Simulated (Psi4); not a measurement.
# SF6 (sulfur hexafluoride) at MP2/6-31G(d) (spherical functions)

Aim: the vertical ionisation energy of SF6 (sulfur hexafluoride) at MP2/6-31G* (spherical functions), from 2 runs. 

The results are computed with Psi4 1.11.

10 further runs of the same task are left out: 8 that didn't finish, 2 set aside as unsound or not needed. Runs told in other sessions of the task aren't counted.

**Experimental background.**

The fluorine K-edge absorption of SF₆ gas was measured by photoion yield, with the photon energy calibrated against the Kγ line of helium-like oxygen. The first resonance, a₁g, lies at 688.448 ± 0.06 eV [1]. Earlier measurements tabulated with it fall within about 0.6 eV on either side [1]. Further peaks follow at 692.082, 694.217 and 696.296 eV, each ± 0.06 eV [1], and a t₂g resonance at 699.446 eV [3]. The middle three are blends, so each maximum is better compared with a simulated band than with a single transition. The accompanying TDDFT spectrum was shifted to match the first resonance [3], and therefore does not test its absolute energy.

For F 1s ionisation, an earlier XPS value of 694.6 eV is quoted beside an edge energy about 2.4 eV higher from the calibrated work [1]. The XPS value is the closer to the usual figure of about 695 eV. If it holds, the 696.296 eV peak lies above the threshold.

Hard X-ray photoelectron spectra of the gas show states with two 1s holes and one electron promoted to an empty valence orbital. Relative to the neutral ground state, the fluorine peaks lie near 1478.5 and 1485.0 eV, and the sulphur peak near 5168.5 eV with a shoulder near 5171.0 eV, all ± 0.7 eV [4]. Relativity raises the sulphur energies appreciably, so a calculation must include it.

Potassium-ion energy loss in K + SF₆ collisions gives vertical electron affinities of −2.77 ± 0.14 and −6.33 ± 0.10 eV from fitted peaks [2]. The second is related to a dissociative attachment resonance near 5.4 eV that yields F⁻, a mismatch of 0.9 eV being considered acceptable [2].

A weak feature at lower energy loss gives 0.95 ± 0.11 eV, attributed to intact SF₆⁻ and found to agree with earlier adiabatic affinities [2]. Its reading as a vertical affinity is doubtful, because the S–F bonds lengthen markedly on attachment. An earlier adiabatic value of 0.32 ± 0.15 eV at 0 K, also quoted there [2], is far below the usual value of about 1.0 eV.

Sources

[1] "A new benchmark of soft X-ray transition energies of Ne, CO2, and SF6: paving a pathway towards ppm accuracy" (2022, doi:10.1140/epjd/s10053-022-00355-0)
[2] "SF6 Negative Ion Formation in Charge Transfer Experiments" (2024, doi:10.3390/molecules29174118)
[3] "A new benchmark of soft X-ray transition energies of Ne, CO$_2$, and SF$_6$: paving a pathway towards ppm accuracy" (2022, arXiv:2203.03725)
[4] "Cationic double K-hole pre-edge states of CS2 and SF6" (2017, doi:10.1038/s41598-017-13607-6)

The runs below aren't set against these values.

### 1 The molecule

SF6: 7 atoms, total charge 0, spin state singlet. As SMILES, `FS(F)(F)(F)(F)F`. The coordinates come from a PBE0-D4/def2-TZVP relaxation.

Bond lengths: F1–S2 1.565 Å, S2–F3 1.565 Å, S2–F4 1.565 Å, S2–F5 1.565 Å, S2–F6 1.565 Å, S2–F7 1.565 Å. Some angles: F1–S2–F3 90.0°, F1–S2–F4 90.0°, F1–S2–F5 180.0°, F1–S2–F6 90.0°, F1–S2–F7 90.0°, F3–S2–F4 180.0°, F3–S2–F5 90.0°, F3–S2–F6 90.0°, F3–S2–F7 90.0°, F4–S2–F5 90.0°.

### 2 A single-point energy at MP2/6-31G(d) (spherical functions)

Contents of f6s.xyz:

```xyz
7
F6S
F     -0.566040    -1.308390     0.646140
S      0.000000     0.000000     0.000000
F      1.164640     0.012530     1.045590
F     -1.164600    -0.012550    -1.045640
F      0.565990     1.308430    -0.646120
F     -0.879260     0.858880     0.969040
F      0.879260    -0.858900    -0.969010
```

Contents of run_ase.py:

```python
import numpy as np
from ase.calculators.psi4 import Psi4
from ase.io import read

atoms = read('f6s.xyz')
calc = Psi4(atoms=atoms, method='mp2', basis='6-31G*', memory='2200MB', num_threads=1, charge=0, multiplicity=1, label='calc')
calc.psi4.set_options({'puream': True, 'e_convergence': 1e-09, 'd_convergence': 1e-08, 'scf_type': 'pk', 'num_frozen_docc': 11, 'mp2_type': 'conv'})
atoms.calc = calc

print(f'energy: {atoms.get_potential_energy():.6f} eV')
```

On the command line:

```
$ python run_ase.py
```

calc.dat, shortened:

```text
[...]
  Running in c1 symmetry.
[...]
  Nuclear repulsion =  565.564093798421709
[...]
  Multiplicity = 1
[...]
  Nalpha       = 35
  Nbeta        = 35
[...]
    Number of basis functions: 102
[...]
   @RHF iter   1:  -993.70318798267533    4.73056e-01   8.21284e-03 DIIS/ADIIS
[...]
   @RHF iter   9:  -993.98071217870086   -5.22959e-12   2.64001e-09 DIIS
[...]
    Orbital Energies [Eh]
    ---------------------
    Doubly Occupied:
       1A    -92.482152     2A    -26.382955     3A    -26.382954
       4A    -26.382953     5A    -26.382952     6A    -26.382951
       7A    -26.382921     8A     -9.414454     9A     -7.104066
      10A     -7.104066    11A     -7.104066    12A     -1.837019
      13A     -1.705402    14A     -1.705400    15A     -1.705399
      16A     -1.651322    17A     -1.651321    18A     -1.096575
      19A     -0.918070    20A     -0.918070    21A     -0.918069
      22A     -0.823866    23A     -0.823865    24A     -0.823864
      25A     -0.727344    26A     -0.727342    27A     -0.720983
      28A     -0.720982    29A     -0.720982    30A     -0.706416
      31A     -0.706415    32A     -0.706415    33A     -0.673293
      34A     -0.673292    35A     -0.673292
[...]
  @RHF Final Energy:  -993.98071217870086
   => Energetics <=
    Nuclear Repulsion Energy =            565.5640937984217089
    One-Electron Energy =               -2507.4066452470747208
    Two-Electron Energy =                 947.8618392699521564
    Total Energy =                       -993.9807121787008555
[...]
 Multipole Moments:
 ------------------------------------------------------------------------------------
     Multipole            Electronic (a.u.)      Nuclear  (a.u.)        Total (a.u.)
 ------------------------------------------------------------------------------------
 L = 1.  Multiply by 2.5417464519 to convert [e a0] to [Debye]
 Dipole X            :          0.0000100            0.0000021            0.0000121
 Dipole Y            :         -0.0000086            0.0000000           -0.0000086
 Dipole Z            :          0.0000007            0.0000000            0.0000007
 Magnitude           :                                                    0.0000149
[...]
	SCS-MP2 Total Energy (a.u.)        :  -995.11576891567756
	SOS-MP2 Total Energy (a.u.)        :  -995.08666948145765
	SCSN-MP2 Total Energy (a.u.)       :  -994.58354600357882
[...]
	SOS-PI-MP2 Total Energy (a.u.)     :  -995.17174312013128
[...]
	MP2 Total Energy (a.u.)            :  -995.17396778411751
[...]
```

The script printed:

```text
energy: -27080.062999 eV
```

Wall time 13 s (1 thread of AMD EPYC 7R43 (Zen 3), shared host); peak memory 0.66 GiB.

### 3 The doublet cation, same level

Contents of job.py:

```python
import psi4

psi4.set_memory('2200 MB')
psi4.set_num_threads(1)
psi4.core.set_output_file('psi4.out', False)

geom = psi4.geometry("""
1 2
F     -1.06966058    -2.47249876     1.22102764
S      0.00000000     0.00000000     0.00000000
F      2.20085063     0.02367827     1.97587874
F     -2.20077504    -0.02371606    -1.97597322
F      1.06956609     2.47257435    -1.22098984
F     -1.66156059     1.62304797     1.83122020
F      1.66156059    -1.62308577    -1.83116351
units au
symmetry c1
no_reorient
no_com
""")

options = {'reference': 'uhf', 'puream': True, 'e_convergence': 1e-09, 'd_convergence': 1e-08, 'scf_type': 'pk', 'num_frozen_docc': 11, 'mp2_type': 'conv', 'maxiter': 100}
psi4.set_options(options)

e_tot = psi4.energy('mp2/6-31G*', molecule=geom)
print('E =', round(e_tot, 9))
```

On the command line:

```
$ python job.py
```

psi4.out, shortened:

```text
[...]
  Running in c1 symmetry.
[...]
  Nuclear repulsion =  565.564094729426415
[...]
  Multiplicity = 2
[...]
  Nalpha       = 35
  Nbeta        = 34
[...]
    Number of basis functions: 102
[...]
   @UHF iter   1:  -993.03601186877449    1.14023e+00   8.48353e-03 ADIIS/DIIS
[...]
   @UHF iter  35:  -993.35406119932270   -1.45519e-11   3.84701e-09 DIIS
[...]
   @S^2 Observed:                7.774804717E-01
[...]
  @UHF Final Energy:  -993.35406119932270
   => Energetics <=
    Nuclear Repulsion Energy =            565.5640947294264151
    One-Electron Energy =               -2486.9457199332828168
    Two-Electron Energy =                 928.0275640045337013
    Total Energy =                       -993.3540611993227003
  UHF NO Occupations:
  HONO-2 :   33  A 1.9956859
  HONO-1 :   34  A 1.9956856
  HONO-0 :   35  A 1.0000000
  LUNO+0 :   36  A 0.0043144
  LUNO+1 :   37  A 0.0043141
[...]
 Multipole Moments:
 ------------------------------------------------------------------------------------
     Multipole            Electronic (a.u.)      Nuclear  (a.u.)        Total (a.u.)
 ------------------------------------------------------------------------------------
 L = 1.  Multiply by 2.5417464519 to convert [e a0] to [Debye]
 Dipole X            :          0.0002061           -0.0001701            0.0000360
 Dipole Y            :         -0.0000172           -0.0000000           -0.0000172
 Dipole Z            :         -0.0000304            0.0000001           -0.0000303
 Magnitude           :                                                    0.0000501
[...]
	SCS-MP2 Total Energy (a.u.)        :  -994.54749417560151
	SOS-MP2 Total Energy (a.u.)        :  -994.42257287370126
	SCSN-MP2 Total Energy (a.u.)       :  -994.01364567335611
[...]
	SOS-PI-MP2 Total Energy (a.u.)     :  -994.60065815276437
[...]
	MP2 Total Energy (a.u.)            :  -994.61925150033903
[...]
```

The script printed:

```text
E = -994.6192515
```

Run time: 15 s. Hardware: 1 thread of AMD EPYC 7R43 (Zen 3), shared host; peak memory 0.65 GiB.

### 4 Summary of results

At MP2/6-31G* (spherical functions), 11 core orbitals frozen:

```
                                                                  quantity          value
                                                 singlet SF6: total energy  -995.17397 Eh
                          singlet SF6: HOMO energy (Hartree–Fock orbitals)      -18.32 eV
                          singlet SF6: LUMO energy (Hartree–Fock orbitals)        4.24 eV
                        singlet SF6: HOMO–LUMO gap (Hartree–Fock orbitals)       22.56 eV
                 singlet SF6: correlation energy (11 core orbitals frozen)    -1193.3 mEh
                                              doublet cation: total energy  -994.61925 Eh
doublet cation: HOMO energy (Hartree–Fock orbitals) (highest over α and β)      -23.18 eV
 doublet cation: LUMO energy (Hartree–Fock orbitals) (lowest over α and β)      -15.79 eV
              doublet cation: correlation energy (11 core orbitals frozen)    -1265.2 mEh
                         doublet cation: ⟨S²⟩ of the reference determinant          0.777
                        vertical ionisation energy (to the doublet cation)      15.095 eV
```

What this shows: The vertical ionisation energy comes to 15.09 eV (348 kcal/mol).
